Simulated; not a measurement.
# NbPd2: guest atoms put in

This session takes NbPd2 and sets out to test it as a host for H.

Method: DFT r2SCAN, scalar-relativistic, plane waves, PAW.

3 further runs of the same task are left out: 3 set aside as unsound or not needed.

### 1 The starting structure

It takes space group Immm (No. 71, orthorhombic). Conventional cell: a = 2.829 Å, b = 3.928 Å, c = 8.410 Å, α = 90.00°, β = 90.00°, γ = 90.00°. Around Nb (site symmetry mmm) lie 10 Pd at 2.80 to 2.81 Å and 2 Nb at 2.83 Å. Pd (site symmetry mm2) is surrounded by 5 Nb at 2.80 to 2.81 Å and 7 Pd at 2.80 to 2.83 Å.

Coordinates:

```cif
data_structure
_symmetry_space_group_name_H-M 'P 1'
_symmetry_Int_Tables_number 1
_cell_length_a 4.8517
_cell_length_b 4.8517
_cell_length_c 4.8517
_cell_angle_alpha 146.098
_cell_angle_beta 132.238
_cell_angle_gamma 59.854
_cell_volume 46.73
loop_
_atom_site_label
_atom_site_type_symbol
_atom_site_fract_x
_atom_site_fract_y
_atom_site_fract_z
_atom_site_occupancy
Nb1 Nb 0.00000 0.00000 0.00000 1
Pd1 Pd 0.66640 0.66640 0.00000 1
Pd2 Pd 0.33360 0.33360 0.00000 1
```

It goes back to an entry of the Materials Project, which need not be the stable form.

It is the result of an earlier relaxation at this level (volume 15.58 Å³/atom; gap on the mesh: none (metal)).

Reference energy of this cell: -18536.4392 eV (3 atoms, 16×16×16 mesh, zero smearing).

### 2 Case: 1 H put on empty site 2 in one host cell


The cell holds 1 Nb, 2 Pd, 1 H: a = 4.852 Å, b = 4.852 Å, c = 4.852 Å, α = 146.10°, β = 132.24°, γ = 59.85°.

### 3 A first look at the start

Contents of input.yaml:

```yaml
crystal:
  lattice:
    - [-1.4145538537, 1.9641756116, 4.2048109065]
    - [1.4145538537, -1.9641756116, 4.2048109065]
    - [1.4145538537, 1.9641756116, -4.2048109065]
  atoms:
    - { symbol: Nb, position: [0.0, 0.0, 0.0] }
    - { symbol: Pd, position: [0.6663977162, 0.6663977162, 0.0] }
    - { symbol: Pd, position: [0.3336022838, 0.3336022838, 0.0] }
    - { symbol: H, position: [0.5, 0.0, 0.5] }
basis:
  ecutwfc: 500
kpoints:
  mp_grid: { grid: [8, 8, 8] }
hamiltonian:
  xc: r2scan
scf:
  occupations: { method: gaussian, width: 0.1 }
output:
  forces: true
  stress: true
  eigenvalues: true
```

Launch:

```sh
$ dft run input.yaml --threads 2 --pin off --max-ram 5120MiB --backend cpu --events-out ev --progress --plain --runs-dir out
```

Log, cut to the lines that bear on the results:

```text
Warning: RAYON_NUM_THREADS=2 ignored (pool sized by the plan → 2); use --threads N
[...]
Pseudopotentials: kind: paw
Pseudopotential: Nb, paw, valence charge 13, recommended cutoff 500 eV (meta_gga), Nb.paw
Pseudopotential: Pd, paw, valence charge 18, recommended cutoff 500 eV (meta_gga), Pd.paw
Pseudopotential: H, paw, valence charge 1, recommended cutoff 500 eV (meta_gga), H.paw
Functional definition: r2SCAN
[...]
Crystal: 4 atoms, lattice volume = 46.731 Å³
Basis set: ecut = 500 eV, 1197 PW (Γ), FFT grids on a1+a3, a2+a3, a3, exchange–correlation on 120×96×144 points (64 copies of the dense FFT grid, shifted against one another)
[...]
SCF converged after 8 iterations
Free energy (F): -18551.992412 eV
[...]
E sigma→0 (E₀):  -18551.987045 eV
Entropy (-TS):   -0.010735 eV (-2.684 meV/atom)
Fermi energy:    20.738345 eV
[...]
--- Forces (eV/Å), atoms counted from 1 ---
  atom   1  Nb     0.00000000     0.00000000     0.00000000
  atom   2  Pd     0.00000000     0.00000000     0.37577165
  atom   3  Pd     0.00000000     0.00000000    -0.37577165
  atom   4  H      0.00000000     0.00000000    -0.00000000
[...]
--- Stress (GPa, compression-positive) ---
       10.676656       0.000000       0.000000
        0.000000      18.764702       0.000000
        0.000000       0.000000       6.177467
  P = ⅓ Tr σ = 11.8729 GPa (118.729 kbar)
--- Band table (eV; the first three rows and the last of 95) ---
[...]
```

Wall time 8.7 s (2 threads of Arm Neoverse V1, shared host); peak memory 0.52 GiB.

The probe gives pressure 11.9 GPa, largest force 0.38 eV/Å, gap on this mesh none (metal). With stress or forces this large, a rough relaxation on a coarse mesh goes ahead of the careful one.

### 4 A loose first relaxation

Changes to input.yaml since step 3:

```diff
@@ -22 +22,6 @@
   eigenvalues: true
+relax:
+  adjacent_minimum: "off"
+  f_tol: 0.0325
+  max_steps: 70
+  cell: { stress_tol: 0.24 }
```

Launch:

```sh
$ dft run input.yaml --threads 2 --pin off --max-ram 5120MiB --backend cpu --events-out ev --progress --plain --runs-dir out
```

Log, cut to the lines that bear on the results:

```text
Warning: RAYON_NUM_THREADS=2 ignored (pool sized by the plan → 2); use --threads N
[...]
[... 5 set-up lines as earlier in the session ...]
[...]
Crystal: 4 atoms, lattice volume = 46.731 Å³
[...]
relax step   3: F+E_penalty+E_count = -18552.13589094 eV  Δ(F+E_penalty+E_count) = -3.414e-2 eV  max|allowed force component| = 2.818e-3 eV/Å  Δτ_max = 0.0004 Å  P = -1.231 GPa  Ω = 49.317 Å³  energy of the carried Pulay correction = -3.437e-3 eV  (7 SCF iters, dr2 threshold 4.00e-7 eV, accepted)
[...]
SCF iter   4: F=—  HF=-18552.140656 eV  |F-HF|=—  |Δ(HF+E_count)|=   2.28e-5  Δρ=1.39e-4  dr2=1.12e-5  dr2_τ=8.99e-7  ethr=2.82e-7  ⟨swp⟩=2.0  Hψ=4085  notcnv=0
```

### 5 The log goes on: 1 H put on empty site 2 of 1 host cells, relaxed

Output, continued:

```text
SCF iter   5: F=—  HF=-18552.140655 eV  |F-HF|=—  |Δ(HF+E_count)|=   5.69e-7  Δρ=4.30e-5  dr2=1.22e-6  dr2_τ=1.35e-7  ethr=2.24e-8  ⟨swp⟩=2.1  Hψ=3929  notcnv=0
SCF iter   6: F=-18552.140656 eV  HF=-18552.140656 eV  |F-HF|=1.43e-8  |Δ(HF+E_count)|=   3.23e-7  Δρ=1.55e-5  dr2=1.35e-7  dr2_τ=5.79e-9  ethr=8.00e-10  ⟨swp⟩=5.0  Hψ=10888  notcnv=0
SCF 4 converged in 6 iterations: F = -18552.140656 eV  dr2 = 1.35e-7
relax step   4: F+E_penalty+E_count = -18552.14065557 eV  Δ(F+E_penalty+E_count) = -4.765e-3 eV  max|allowed force component| = 2.456e-2 eV/Å  Δτ_max = 0.0005 Å  P = +0.166 GPa  Ω = 48.982 Å³  energy of the carried Pulay correction = -3.003e-3 eV  (6 SCF iters, dr2 threshold 4.00e-7 eV, accepted)
Crystal: 4 atoms, lattice volume = 49.003 Å³
iter 1 solved again at ethr=7.75e-8 eV; its pass at ethr=3.10e-3 eV (dr2=3.88e-5 eV) is discarded
SCF iter   1: F=—  HF=-18552.140320 eV  |F-HF|=—  |Δ(HF+E_count)|=         —  Δρ=2.97e-4  dr2=4.14e-5  dr2_τ=5.78e-4  ethr=7.75e-8  ⟨swp⟩=3.1  Hψ=13010  notcnv=0
preconditioner: auto → Kerker (q_TF=auto, 2.737 Å⁻¹)  [metal: Δε(μ)=0.048 eV  Ē_g=6.245 eV  σ=0.100 eV  W_gap=0.26  n_scr=18 (ndim 8)  ℏωp=27.0 eV  f_vac=0.000  D(μ)=1.81/eV (n_scr^D=10)]
SCF iter   2: F=—  HF=-18552.140806 eV  |F-HF|=—  |Δ(HF+E_count)|=   4.86e-4  Δρ=1.95e-4  dr2=1.53e-5  dr2_τ=1.41e-6  ethr=7.75e-8  ⟨swp⟩=2.0  Hψ=5239  notcnv=0
SCF iter   3: F=—  HF=-18552.140805 eV  |F-HF|=—  |Δ(HF+E_count)|=   8.01e-7  Δρ=1.07e-4  dr2=4.08e-6  dr2_τ=3.70e-7  ethr=3.06e-8  ⟨swp⟩=1.4  Hψ=2918  notcnv=0
SCF iter   4: F=-18552.140805 eV  HF=-18552.140805 eV  |F-HF|=1.77e-7  |Δ(HF+E_count)|=   8.08e-8  Δρ=2.18e-5  dr2=3.07e-7  dr2_τ=1.04e-7  ethr=6.29e-10  ⟨swp⟩=3.0  Hψ=11717  notcnv=0
SCF 5 converged in 4 iterations: F = -18552.140805 eV  dr2 = 3.07e-7
relax step   5: F+E_penalty+E_count = -18552.14080474 eV  Δ(F+E_penalty+E_count) = -1.492e-4 eV  max|allowed force component| = 4.697e-3 eV/Å  Δτ_max = 0.0012 Å  P = +0.052 GPa  Ω = 49.003 Å³  energy of the carried Pulay correction = -3.031e-3 eV  (4 SCF iters, dr2 threshold 3.15e-7 eV, accepted)
Basis set: ecut = 500 eV, 1229 PW (Γ), FFT grids on a1+a3, a2+a3, a3, exchange–correlation on 128×96×144 points (64 copies of the dense FFT grid, shifted against one another)
Initial wavefunctions: pseudopotential atomic-orbital guess (no wavefunctions were taken with the density)
iter 1 solved again at ethr=3.86e-8 eV; its pass at ethr=3.10e-3 eV (dr2=1.93e-5 eV) is discarded
SCF iter   1: F=—  HF=-18552.144397 eV  |F-HF|=—  |Δ(HF+E_count)|=         —  Δρ=3.50e-4  dr2=8.24e-6  dr2_τ=5.26e-5  ethr=3.86e-8  ⟨swp⟩=3.9  Hψ=18805  notcnv=0
preconditioner: auto → Kerker (q_TF=auto, 2.737 Å⁻¹)  [metal: Δε(μ)=0.050 eV  Ē_g=6.245 eV  σ=0.100 eV  W_gap=0.28  n_scr=18 (ndim 8)  ℏωp=27.0 eV  f_vac=0.000  D(μ)=1.80/eV (n_scr^D=10)]
SCF iter   2: F=—  HF=-18552.144418 eV  |F-HF|=—  |Δ(HF+E_count)|=   2.07e-5  Δρ=1.82e-4  dr2=3.16e-6  dr2_τ=2.58e-6  ethr=1.65e-8  ⟨swp⟩=2.4  Hψ=4554  notcnv=0
SCF iter   3: F=—  HF=-18552.144428 eV  |F-HF|=—  |Δ(HF+E_count)|=   1.00e-5  Δρ=5.58e-5  dr2=8.46e-7  dr2_τ=3.48e-7  ethr=6.32e-9  ⟨swp⟩=2.0  Hψ=3959  notcnv=0
SCF iter   4: F=—  HF=-18552.144429 eV  |F-HF|=—  |Δ(HF+E_count)|=   5.51e-7  Δρ=1.10e-5  dr2=3.24e-8  dr2_τ=6.91e-9  ethr=1.69e-9  ⟨swp⟩=2.6  Hψ=4925  notcnv=0
SCF iter   5: F=—  HF=-18552.144429 eV  |F-HF|=—  |Δ(HF+E_count)|=   2.98e-8  Δρ=1.82e-6  dr2=1.64e-9  dr2_τ=1.68e-10  ethr=6.48e-11  ⟨swp⟩=2.0  Hψ=4106  notcnv=0
SCF iter   6: F=-18552.144429 eV  HF=-18552.144429 eV  |F-HF|=7.28e-11  |Δ(HF+E_count)|=  6.95e-10  Δρ=5.74e-7  dr2=1.72e-10  dr2_τ=6.15e-12  ethr=1.84e-12  ⟨swp⟩=4.0  Hψ=9199  notcnv=0
SCF 6 converged in 6 iterations: F = -18552.144429 eV  dr2 = 1.72e-10
relax step   6: F+E_penalty+E_count = -18552.14442854 eV  Δ(F+E_penalty+E_count) = -3.624e-3 eV  max|allowed force component| = 4.981e-3 eV/Å  Δτ_max = 0.0000 Å  P = +0.089 GPa  Ω = 49.003 Å³  stress off target by 1.58e-1 GPa  SCF on the basis re-selected at this cell (its energy is not comparable with the rows above)  (6 SCF iters)
basis re-selected at this cell: Δ(F+E_penalty+E_count) = -3.624e-3 eV, ΔP = +0.038 GPa vs the last step (what re-selecting the basis moved, of the pressure what is left beyond the Pulay correction that the steps carried, after the strain that the cell walked since its last selection, with what the two solves' SCF thresholds leave and, on support functions, any second-order correction that the steps lacked; it is no measure of the basis error at this ecutwfc). The dense FFT grid was sized anew with the basis: this SCF ran on 32×24×36 points, the steps before it on 30×24×36, so part of this shift can come from that change (see relax.cell in the input reference). This SCF's stress stands 1.58e-1 GPa from its target on what of the cell is left free (relax.cell.stress_tol is 2.40e-1 GPa) and its largest allowed force component is 4.98e-3 eV/Å (relax.f_tol is 3.25e-2 eV/Å): within both
SCF converged after 6 iterations
Free energy (F): -18552.144429 eV
Harris-Foulkes:  -18552.144429 eV  (|F-HF|=7.28e-11)
Internal energy: -18552.135426 eV  (E = F + TS)
E sigma→0 (E₀):  -18552.139927 eV
Entropy (-TS):   -0.009002 eV (-2.251 meV/atom)
Fermi energy:    19.528049 eV
--- Per-component energies (eV) ---
  E_band       = -410.665478
  E_kinetic    = 1437.158822
  E_local      = -4498.208803  (includes V_loc(G=0)·N_el)
  E_nonlocal   = 552.776745
  E_hartree    = 1783.371928
  E_xc         = -500.796066
  E_vxc        = -717.412097  (∫ρ·V_xc dr)
  E_paw        = -10633.334780  (= ΣΔE_a)
  E_vpaw       = -801.993176  (= ΣTr[D̂ρ^β])
  E_aug_tail   = -0.000180  (compensation charges beyond the density's cutoff)
  E_vtau       = 50.269499  (kinetic-family band-sum trace: ∫τ·v_τ [+ j·A + Jᵃ·Aᵃ] dr)
  E_ewald      = -6692.006489
  E_core_change = -1.096604  (= ΣΔE_core)
  E_smearing   = -0.009002  (= −TS)
  E_closure    = -0.000000  (closes the sum)
  Σ components = -18552.144429   (vs F -18552.144429, Δ=0.00e0)
--- Forces (eV/Å), atoms counted from 1 ---
  atom   1  Nb     0.00000000     0.00000000     0.00000000
  atom   2  Pd     0.00000000     0.00000000     0.00498088
  atom   3  Pd     0.00000000     0.00000000    -0.00498088
  atom   4  H      0.00000000     0.00000000    -0.00000000
  max |Σ_I F_I| component: 8.67e-19 eV/Å
--- Stress (GPa, compression-positive) ---
        0.031609       0.000000       0.000000
        0.000000       0.157876       0.000000
        0.000000       0.000000       0.078168
  P = ⅓ Tr σ = 0.0892 GPa (0.892 kbar)
--- Band table (eV; the first three rows and the last of 95) ---
  k-point 0: bands = ["-67.9307", "-67.8993", "-37.7980", "-32.9726", "-32.8331", "-32.8288", "-32.6989", "-32.6895", "-32.6529", "-13.2263", "-13.1377", "-12.5135", "9.4317", "13.9854", "14.2185", "14.9520", "15.2587", "15.5692", "15.8144", "16.0616", "16.6037", "16.9491", "17.0148", "17.8182", "18.0931", "18.1696", "21.8905", "22.3609", "24.0781", "26.0243"]
  k-point 1: bands = ["-67.9270", "-67.8992", "-37.7805", "-32.9688", "-32.8481", "-32.8048", "-32.7160", "-32.6992", "-32.6779", "-13.2161", "-13.1202", "-12.6713", "9.8340", "14.0154", "14.5146", "14.9314", "15.1089", "15.4581", "15.7881", "16.0165", "16.5982", "16.7435", "17.2346", "17.4757", "18.3820", "19.0936", "21.2319", "21.8567", "25.0976", "25.2036"]
  k-point 2: bands = ["-67.9182", "-67.8988", "-37.7374", "-32.9575", "-32.8501", "-32.8054", "-32.7644", "-32.7328", "-32.6995", "-13.1889", "-13.0792", "-13.0391", "10.7365", "13.9890", "14.6610", "14.6841", "15.1599", "15.6058", "15.8123", "16.0122", "16.4325", "16.8787", "17.3071", "18.2144", "19.2664", "19.6746", "20.4813", "20.7367", "24.0374", "25.4718"]
  k-point 94: bands = ["-67.9231", "-67.9069", "-37.8021", "-32.9224", "-32.8764", "-32.8393", "-32.7078", "-32.6790", "-32.6441", "-13.2228", "-13.1502", "-12.5123", "10.0306", "13.7525", "13.8330", "13.9309", "15.0695", "15.7914", "15.9552", "16.3206", "16.3779", "17.1951", "17.4065", "17.5551", "17.9507", "21.1554", "21.4269", "21.5591", "22.3991", "22.4234"]
--- Relaxed structure (5 steps of the walk, 5 accepted, 1 SCFs on fresh bases) ---
  F+E_penalty+E_count = -18552.14442854 eV   max|allowed force component| = 4.981e-3 eV/Å   (the final SCF, on the basis selected at the relaxed cell)
  cell:  # Å, volume = 49.0033 Å³
    - [-1.4186757680629718, 2.075343435129008, 4.160945473378231]
    - [1.4186757680629718, -2.075343435129008, 4.160945473378231]
    - [1.4186757680629718, 2.075343435129008, -4.160945473378231]
  atoms:
    - { symbol: Nb, position: [1.0313920854890216e-19, 1.0313920854890215e-19, 1.225660483852046e-35] }
    - { symbol: Pd, position: [0.6690924508458851, 0.6690924508458851, 1.225660483852046e-35] }
    - { symbol: Pd, position: [0.3309075491541148, 0.3309075491541148, -3.6769814515561383e-35] }
    - { symbol: H, position: [0.49999999999999994, 1.0313920854890215e-19, 0.49999999999999994] }
```

Wall time 51 s (2 threads of Arm Neoverse V1, shared host); peak memory 0.56 GiB.

Relaxation path:

```tsv
step	energy from step 1 (eV/cell)	largest force component (eV/Å)	pressure (GPa)	volume (Å³)
1	0.0000	0.3758	11.87	46.73
2	-0.1093	0.0318	-5.65	50.49
3	-0.1435	0.0028	-1.23	49.32
4	-0.1482	0.0246	0.17	48.98
5	-0.1484	0.0047	0.05	49.00
6	-0.1520	0.0050	0.09	49.00
```

Step 1 is the start. Step 6 repeats the geometry before on a plane-wave basis chosen anew for that cell, so the energy can jump there without any move; the table keeps such jumps.

| input's cell | before | after | change |
| --- | --- | --- | --- |
| a (Å) | 4.852 | 4.861 | +0.2 % |
| b (Å) | 4.852 | 4.861 | +0.2 % |
| c (Å) | 4.852 | 4.861 | +0.2 % |
| α (°) | 146.10 | 146.07 | -0.03° |
| β (°) | 132.24 | 129.46 | -2.78° |
| γ (°) | 59.85 | 62.28 | +2.42° |
| volume (Å³/atom) | 11.68 | 12.25 | +4.9 % |

The largest move, 0.02 Å, apart from the change of the cell, is shared by several atoms, Pd2 among them.

(Part 1 of 3 ends here.)
